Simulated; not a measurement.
# LiS3: from a guess to a relaxed structure, part 2 of 2

The task: take a trial cell of LiS3 to zero force and stress.

DFT PBE, scalar-relativistic, plane waves, PAW. The steps go on from the part before.

### 4 Full relaxation

The end of the coarse run is made exact in the group found at a tolerance of 0.06 Å and reduced to its primitive cell.

File input.yaml:

```yaml
crystal:
  lattice:
    - [4.0081371343, 0.0, 0.0]
    - [0.0, 4.0081371343, 0.0]
    - [0.0, 0.0, 4.0081371343]
  atoms:
    - { symbol: Li, position: [0.5, 0.5, 0.5] }
    - { symbol: S, position: [0.5, 0.0, 0.0] }
    - { symbol: S, position: [0.0, 0.5, 0.0] }
    - { symbol: S, position: [0.0, 0.0, 0.5] }
basis:
  ecutwfc: 420
kpoints:
  mp_grid: { grid: [12, 12, 12] }
hamiltonian:
  xc: pbe
scf:
  occupations: { method: gaussian, width: 0.1 }
output:
  forces: true
  stress: true
  eigenvalues: true
  write_density: true
  write_potential: true
  elf: true
  volumetric_format: npy
relax:
  adjacent_minimum: "off"
  f_tol: 0.01
  max_steps: 80
  cell: { stress_tol: 0.05 }
```

Command:

```
> dft run input.yaml --threads 1 --pin off --max-ram 2560MiB --backend cpu --events-out ev --progress --plain --runs-dir out
```

The program printed:

```text
Warning: RAYON_NUM_THREADS=1 ignored (pool sized by the plan → 1); use --threads N
Engine: dft, aarch64-unknown-linux-gnu
Pseudopotentials: kind: paw
Pseudopotential: Li, paw, valence charge 3, recommended cutoff 420 eV (normal), Li.paw
Pseudopotential: S, paw, valence charge 6, recommended cutoff 420 eV (normal), S.paw
Functional definition: PBE
  parameter kappa = 0.804
  parameter beta = 0.06672455060314922
  exchange = pbe_x(kappa = kappa, mu = beta*pi^2/3)
  correlation = pbe_c(beta = beta)
Crystal: 4 atoms, lattice volume = 64.391 Å³
Basis set: ecut = 420 eV, 1237 PW (Γ), exchange–correlation on 54×54×54 points (8 copies of the dense FFT grid, shifted against one another)
Bands: 15, of which v1, the nominal top of the filled ones, is band 11 counted from 1 (10 counted from 0)
Symmetry: 48 space group operations
Space group: Pm-3m (ITA 221), of the structure as read, at distance tolerance 4.0e-5 Å
k-points: 84 of 1728
Non-local potential: Li, projectors of the file, l = 0: 3, l = 1: 2, l = 2: 1
Non-local potential: S, projectors of the file, l = 0: 2, l = 1: 2, l = 2: 2
PAW form: soft (Blöchl's): semilocal exchange-correlation on the pseudo side does not see the compensation charge
PAW one-centre angular grid: Li, 110 points (default); XC on 64 Gauss nodes
PAW one-centre angular grid: S, 110 points (default); XC on 64 Gauss nodes
Initial density: superposition of atomic densities (neutral atoms: chi_scale 0, normalization atom), corrected by the library's trained network
Initial wavefunctions: pseudopotential atomic-orbital guess
Functional: x = pbe(κ = 0.804, μ = 0.2195149727645171), c = pbe(β = 0.06672455060314922)
SCF iter   1: F=—  HF=-2909.772286 eV  |F-HF|=—  |Δ(HF+E_count)|=         —  Δρ=1.76e-3  dr2=2.70e-3  ethr=1.77e-3  ⟨swp⟩=6.8  Hψ=7049  notcnv=0
preconditioner: auto → Kerker (q_TF=auto, 2.264 Å⁻¹)  [metal: Δε(μ)=0.055 eV  Ē_g=9.229 eV  σ=0.100 eV  W_gap=0.29  n_scr=18 (ndim 8)  ℏωp=20.2 eV  f_vac=0.000  D(μ)=1.80/eV (n_scr^D=18)]
SCF iter   2: F=—  HF=-2909.772076 eV  |F-HF|=—  |Δ(HF+E_count)|=   2.10e-4  Δρ=1.06e-3  dr2=1.12e-3  ethr=1.28e-5  ⟨swp⟩=1.5  Hψ=2115  notcnv=0
SCF iter   3: F=—  HF=-2909.771977 eV  |F-HF|=—  |Δ(HF+E_count)|=   9.92e-5  Δρ=2.29e-4  dr2=6.28e-5  ethr=5.32e-6  ⟨swp⟩=2.5  Hψ=1970  notcnv=0
SCF iter   4: F=—  HF=-2909.772074 eV  |F-HF|=—  |Δ(HF+E_count)|=   9.79e-5  Δρ=6.05e-5  dr2=2.96e-6  ethr=2.99e-7  ⟨swp⟩=2.7  Hψ=2101  notcnv=0
SCF iter   5: F=—  HF=-2909.772075 eV  |F-HF|=—  |Δ(HF+E_count)|=   4.34e-7  Δρ=1.43e-5  dr2=1.53e-7  ethr=1.41e-8  ⟨swp⟩=2.0  Hψ=2115  notcnv=0
SCF iter   6: F=-2909.772075 eV  HF=-2909.772075 eV  |F-HF|=1.01e-9  |Δ(HF+E_count)|=   5.87e-8  Δρ=2.89e-6  dr2=6.92e-9  ethr=4.76e-10  ⟨swp⟩=8.2  Hψ=7159  notcnv=0
SCF 1 converged in 6 iterations: F = -2909.772075 eV  dr2 = 6.92e-9
relax step   1: F+E_penalty+E_count = -2909.77207491 eV  Δ(F+E_penalty+E_count) = +0.000e0 eV  max|allowed force component| = 5.226e-30 eV/Å  Δτ_max = 0.0000 Å  P = +0.139 GPa  Ω = 64.391 Å³  (6 SCF iters, dr2 threshold 1.00e-7 eV, accepted)
Crystal: 4 atoms, lattice volume = 64.568 Å³
Initial density: handed on by an earlier stage of this run
Initial wavefunctions: those handed on with the density
iter 1 solved again at ethr=3.01e-8 eV; its pass at ethr=3.10e-3 eV (dr2=6.32e-6 eV) is discarded
SCF iter   1: F=—  HF=-2909.772029 eV  |F-HF|=—  |Δ(HF+E_count)|=         —  Δρ=6.70e-5  dr2=6.19e-6  ethr=3.01e-8  ⟨swp⟩=2.0  Hψ=7609  notcnv=0
preconditioner: auto → Kerker (q_TF=auto, 2.263 Å⁻¹)  [metal: Δε(μ)=0.053 eV  Ē_g=9.209 eV  σ=0.100 eV  W_gap=0.28  n_scr=18 (ndim 8)  ℏωp=20.1 eV  f_vac=0.000  D(μ)=1.79/eV (n_scr^D=18)]
SCF iter   2: F=—  HF=-2909.772130 eV  |F-HF|=—  |Δ(HF+E_count)|=   1.01e-4  Δρ=4.24e-5  dr2=2.83e-6  ethr=2.95e-8  ⟨swp⟩=1.2  Hψ=1387  notcnv=0
SCF iter   3: F=—  HF=-2909.772129 eV  |F-HF|=—  |Δ(HF+E_count)|=   1.04e-6  Δρ=1.28e-5  dr2=1.09e-7  ethr=1.35e-8  ⟨swp⟩=2.4  Hψ=2066  notcnv=0
iter 4 did not close the SCF: its close was put off for the readings that it lacked (scf_convergence_deferred on its scf_iter line)
SCF iter   4: F=-2909.772129 eV  HF=-2909.772129 eV  |F-HF|=1.66e-10  |Δ(HF+E_count)|=   4.64e-9  Δρ=2.51e-6  dr2=6.10e-9  ethr=5.20e-10  ⟨swp⟩=2.0  Hψ=2037  notcnv=0
iter 5 did not close the SCF: its close was put off for the readings that it lacked (scf_convergence_deferred on its scf_iter line)
SCF iter   5: F=-2909.772129 eV  HF=-2909.772129 eV  |F-HF|=1.73e-10  |Δ(HF+E_count)|=  9.14e-10  Δρ=1.01e-6  dr2=7.98e-10  ethr=2.91e-11  ⟨swp⟩=2.0  Hψ=2024  notcnv=0
SCF iter   6: F=-2909.772129 eV  HF=-2909.772129 eV  |F-HF|=1.64e-11  |Δ(HF+E_count)|=  2.37e-10  Δρ=1.98e-7  dr2=2.43e-11  ethr=3.80e-12  ⟨swp⟩=4.0  Hψ=5925  notcnv=0
SCF 2 converged in 6 iterations: F = -2909.772129 eV  dr2 = 2.43e-11
relax step   2: F+E_penalty+E_count = -2909.77212892 eV  Δ(F+E_penalty+E_count) = -5.401e-5 eV  max|allowed force component| = 9.532e-30 eV/Å  Δτ_max = 0.0000 Å  P = -0.031 GPa  Ω = 64.568 Å³  energy of the carried Pulay correction = -5.467e-6 eV  (6 SCF iters, accepted)
Initial wavefunctions: pseudopotential atomic-orbital guess (no wavefunctions were taken with the density)
iter 1 solved again at ethr=1.52e-7 eV; its pass at ethr=3.10e-3 eV (dr2=3.19e-5 eV) is discarded
SCF iter   1: F=—  HF=-2909.772031 eV  |F-HF|=—  |Δ(HF+E_count)|=         —  Δρ=2.36e-6  dr2=1.36e-9  ethr=1.52e-7  ⟨swp⟩=3.0  Hψ=10401  notcnv=0
eigensolver tolerance schedule: the retry pair's looser diagonalisation over-reported the residual by 23367.42 of it (diagonalisation noise at an unbounded share of the residual, at the tolerance the schedule requests for it); recorded, not acted on — ethr = c·dr2/N_el stays at c = 1.0e-1
preconditioner: auto → Kerker (q_TF=auto, 2.263 Å⁻¹)  [metal: Δε(μ)=0.053 eV  Ē_g=9.208 eV  σ=0.100 eV  W_gap=0.28  n_scr=18 (ndim 8)  ℏωp=20.1 eV  f_vac=0.000  D(μ)=1.79/eV (n_scr^D=18)]
SCF iter   2: F=—  HF=-2909.772134 eV  |F-HF|=—  |Δ(HF+E_count)|=   1.02e-4  Δρ=1.00e-6  dr2=2.22e-10  ethr=6.50e-12  ⟨swp⟩=3.1  Hψ=2977  notcnv=0
SCF iter   3: F=—  HF=-2909.772134 eV  |F-HF|=—  |Δ(HF+E_count)|=  4.38e-10  Δρ=6.87e-7  dr2=1.05e-10  ethr=1.06e-12  ⟨swp⟩=1.1  Hψ=1366  notcnv=0
iter 4 did not close the SCF: its close was put off for the readings that it lacked (scf_convergence_deferred on its scf_iter line)
SCF iter   4: F=-2909.772134 eV  HF=-2909.772134 eV  |F-HF|=1.82e-12  |Δ(HF+E_count)|=  4.06e-10  Δρ=6.84e-8  dr2=2.14e-12  ethr=1.00e-12  ⟨swp⟩=2.0  Hψ=2068  notcnv=0
iter 5 did not close the SCF: its close was put off for the readings that it lacked (scf_convergence_deferred on its scf_iter line)
SCF iter   5: F=-2909.772134 eV  HF=-2909.772134 eV  |F-HF|=1.82e-12  |Δ(HF+E_count)|=  9.09e-13  Δρ=5.07e-8  dr2=7.25e-13  ethr=1.00e-12  ⟨swp⟩=1.0  Hψ=1260  notcnv=0
iter 6 did not close the SCF: its close was put off for the readings that it lacked (scf_convergence_deferred on its scf_iter line)
SCF iter   6: F=-2909.772134 eV  HF=-2909.772134 eV  |F-HF|=0.00e0  |Δ(HF+E_count)|=  1.82e-12  Δρ=1.46e-8  dr2=5.66e-14  ethr=1.00e-12  ⟨swp⟩=1.0  Hψ=1260  notcnv=0
iter 7 did not close the SCF: its close was put off for the readings that it lacked (scf_convergence_deferred on its scf_iter line)
SCF iter   7: F=-2909.772134 eV  HF=-2909.772134 eV  |F-HF|=9.09e-13  |Δ(HF+E_count)|=  9.09e-13  Δρ=6.15e-9  dr2=9.96e-15  ethr=1.00e-12  ⟨swp⟩=1.0  Hψ=1260  notcnv=0
SCF iter   8: F=-2909.772134 eV  HF=-2909.772134 eV  |F-HF|=9.09e-13  |Δ(HF+E_count)|=    0.00e0  Δρ=3.10e-9  dr2=2.42e-15  ethr=1.00e-12  ⟨swp⟩=2.0  Hψ=3685  notcnv=0
SCF 3 converged in 8 iterations: F = -2909.772134 eV  dr2 = 2.42e-15
relax step   3: F+E_penalty+E_count = -2909.77213369 eV  Δ(F+E_penalty+E_count) = -4.775e-6 eV  max|allowed force component| = 1.742e-29 eV/Å  Δτ_max = 0.0000 Å  P = -0.031 GPa  Ω = 64.568 Å³  stress off target by 3.06e-2 GPa  SCF on the basis re-selected at this cell (its energy is not comparable with the rows above)  (8 SCF iters)
basis re-selected at this cell: Δ(F+E_penalty+E_count) = -4.775e-6 eV, ΔP = +0.000 GPa vs the last step (what re-selecting the basis moved, of the pressure what is left beyond the Pulay correction that the steps carried, after the strain that the cell walked since its last selection, with what the two solves' SCF thresholds leave and, on support functions, any second-order correction that the steps lacked; it is no measure of the basis error at this ecutwfc). This SCF's stress stands 3.06e-2 GPa from its target on what of the cell is left free (relax.cell.stress_tol is 5.00e-2 GPa) and its largest allowed force component is 1.74e-29 eV/Å (relax.f_tol is 1.00e-2 eV/Å): within both
SCF converged after 8 iterations
Free energy (F): -2909.772134 eV
Harris-Foulkes:  -2909.772134 eV  (|F-HF|=9.09e-13)
Internal energy: -2909.763161 eV  (E = F + TS)
E sigma→0 (E₀):  -2909.767648 eV
Entropy (-TS):   -0.008972 eV (-2.243 meV/atom)
Fermi energy:    7.059192 eV
--- Per-component energies (eV) ---
  E_band       = -63.840820
  E_kinetic    = 334.067653
  E_local      = -334.620968  (includes V_loc(G=0)·N_el)
  E_nonlocal   = 54.903608
  E_hartree    = 90.689292
  E_xc         = -298.992454
  E_vxc        = -272.207321  (∫ρ·V_xc dr)
  E_paw        = -1821.329614  (= ΣΔE_a)
  E_vpaw       = -27.362389  (= ΣTr[D̂ρ^β])
  E_aug_tail   = 0.000013  (compensation charges beyond the density's cutoff)
  E_ewald      = -934.480692
  E_smearing   = -0.008972  (= −TS)
  E_closure    = -0.000000  (closes the sum)
  Σ components = -2909.772134   (vs F -2909.772134, Δ=0.00e0)
--- Forces (eV/Å), atoms counted from 1 ---
  atom   1  Li    -0.00000000     0.00000000     0.00000000
  atom   2  S      0.00000000     0.00000000     0.00000000
  atom   3  S      0.00000000    -0.00000000    -0.00000000
  atom   4  S     -0.00000000     0.00000000     0.00000000
  max |Σ_I F_I| component: 2.29e-29 eV/Å
--- Stress (GPa, compression-positive) ---
       -0.030618      -0.000000       0.000000
       -0.000000      -0.030618      -0.000000
        0.000000      -0.000000      -0.030618
  P = ⅓ Tr σ = -0.0306 GPa (-0.306 kbar)
--- Band table (eV; the first three rows and the last of 84) ---
  k-point 0: bands = ["-39.4652", "-8.6132", "-3.9189", "-3.9189", "1.5702", "1.5702", "1.5702", "6.2510", "6.2510", "6.2510", "8.3227", "8.3227", "8.3227", "9.2498", "13.6028"]
  k-point 1: bands = ["-39.4652", "-8.5681", "-4.0624", "-3.9072", "1.6173", "1.6173", "1.7128", "6.1366", "6.1731", "6.1731", "8.1263", "8.2171", "8.2171", "9.3854", "13.6602"]
  k-point 2: bands = ["-39.4652", "-8.4348", "-4.4416", "-3.8751", "1.7565", "1.7565", "2.0940", "5.8466", "5.9218", "5.9218", "7.6190", "8.0093", "8.0093", "9.7729", "13.7635"]
  k-point 83: bands = ["-39.4645", "-5.5137", "-5.5137", "-5.5137", "-0.3933", "1.1499", "1.1499", "1.1499", "8.7535", "8.7535", "8.9121", "8.9121", "8.9121", "9.2608", "16.7929"]
--- Relaxed structure (2 steps of the walk, 2 accepted, 1 SCFs on fresh bases) ---
  F+E_penalty+E_count = -2909.77213369 eV   max|allowed force component| = 1.742e-29 eV/Å   (the final SCF, on the basis selected at the relaxed cell)
  cell:  # Å, volume = 64.5683 Å³
    - [4.011803944016253, 0.0, -2.5679065925163143e-34]
    - [0.0, 4.011803944016253, 0.0]
    - [0.0, 0.0, 4.011803944016253]
  atoms:
    - { symbol: Li, position: [0.5000000000000001, 0.5000000000000001, 0.5000000000000001] }
    - { symbol: S, position: [0.5000000000000001, -8.602791388808702e-38, -5.345529420184391e-51] }
    - { symbol: S, position: [1.3764466222093925e-36, 0.5000000000000001, 1.0419291355529946e-53] }
    - { symbol: S, position: [1.3764466222093925e-36, -1.798765472205456e-37, 0.5000000000000001] }
```

It took 14 s on 1 thread of Arm Neoverse V2, shared host; peak memory 0.36 GiB.

Relaxation path:

```csv
step,energy from step 1 (eV/cell),largest force component (eV/Å),pressure (GPa),volume (Å³)
1,0.0000,0.0000,0.14,64.39
2,-0.0001,0.0000,-0.03,64.57
3,-0.0001,0.0000,-0.03,64.57
```

Step 1 is the start. Step 3 repeats the geometry before it on a plane-wave basis chosen anew for that cell, so its energy need not be comparable with the rows above.

|  | before | after | change |
| --- | --- | --- | --- |
| a (Å) | 4.008 | 4.012 | +0.1 % |
| b (Å) | 4.008 | 4.012 | +0.1 % |
| c (Å) | 4.008 | 4.012 | +0.1 % |
| volume (Å³/atom) | 16.10 | 16.14 | +0.3 % |
| shortest distance (Å) | 2.834 | 2.837 | +0.1 % |
| space group (0.01 Å) | Pm-3m | Pm-3m | same |

The run keeps the 48 symmetry operations of the start, so it could not have lowered the symmetry.

Density in a lattice plane of the grid's cell (edges 4.01 and 4.01 Å, at 0.500 of the third edge), which holds Li and S.

Ten even steps from ' ' (0.04 e/Å³) to '@' (7.61 e/Å³):
```
    ......                              ......  
..........                              ........
........                                  ......
....                                          ..
                                                
                                                
                                                
                    ..::::::..                  
                    --**##**--                  
                  ..==%%@@%%==..                
                    --**##**--                  
                    ..::::::..                  
                                                
                                                
                                                
....                                          ..
........                                  ......
..........                              ........
    ......                              ......  
    ......                              ......  
```
Columns run along the first of these edges and rows up along the second, over one cell in 24 and 20 even steps from the bottom left corner. Atoms in the plane (fractional): Li at (0.50, 0.50), S at (0.00, 0.00).

ELF in the same plane.

Ten even steps from '0' (0.01) to '9' (0.99):
```
014788864200000246888741
557888763100000136788875
888888753100000135788888
888887542100000124578888
887765421000000012456778
665543210000000001234556
333221100012221000112233
111100000157875100000111
000000000489998400000000
000000000699999600000000
000000000489998400000000
111100000157875100000111
333221100012221000112233
665543210000000001234556
887765421000000012456778
888887542100000124578888
888888753100000135788888
557888763100000136788875
014788864200000246888741
003688864210001246888630
```
Columns run along the first of these edges and rows up along the second, over one cell in 24 and 20 even steps from the bottom left corner. Atoms in the plane (fractional): Li at (0.50, 0.50), S at (0.00, 0.00).

Both are smooth fields of the valence electrons: close to the nuclei they are not physical.

The highest ELF values outside the cores: 0.88 in the shell around S, 0.8 Å from S.

### 5 What came out

What follows sums up all 2 parts. Changes of volume or cell count from the first structure of part 1.

```
                              quantity                                                                      value
symmetry at the end (tolerance 0.05 Å)                                                space group Pm-3m (No. 221)
                     conventional cell  a = 4.012 Å, b = 4.012 Å, c = 4.012 Å, α = 90.00°, β = 90.00°, γ = 90.00°
                                volume                                                              16.14 Å³/atom
              energy over the elements                                                              +0.27 eV/atom
                       gap on the mesh                                                               none (metal)
```

**Reading.** The space group Pm-3m (No. 221) is kept, and the volume per atom shrinks by 23.9 % from the first guess. With a positive formation energy it can't be a ground state. No finished test with a distortion of lower symmetry is shown, so the end may be a saddle point. The final runs have no spin polarisation, so no magnetic state was tried and one may lie lower.
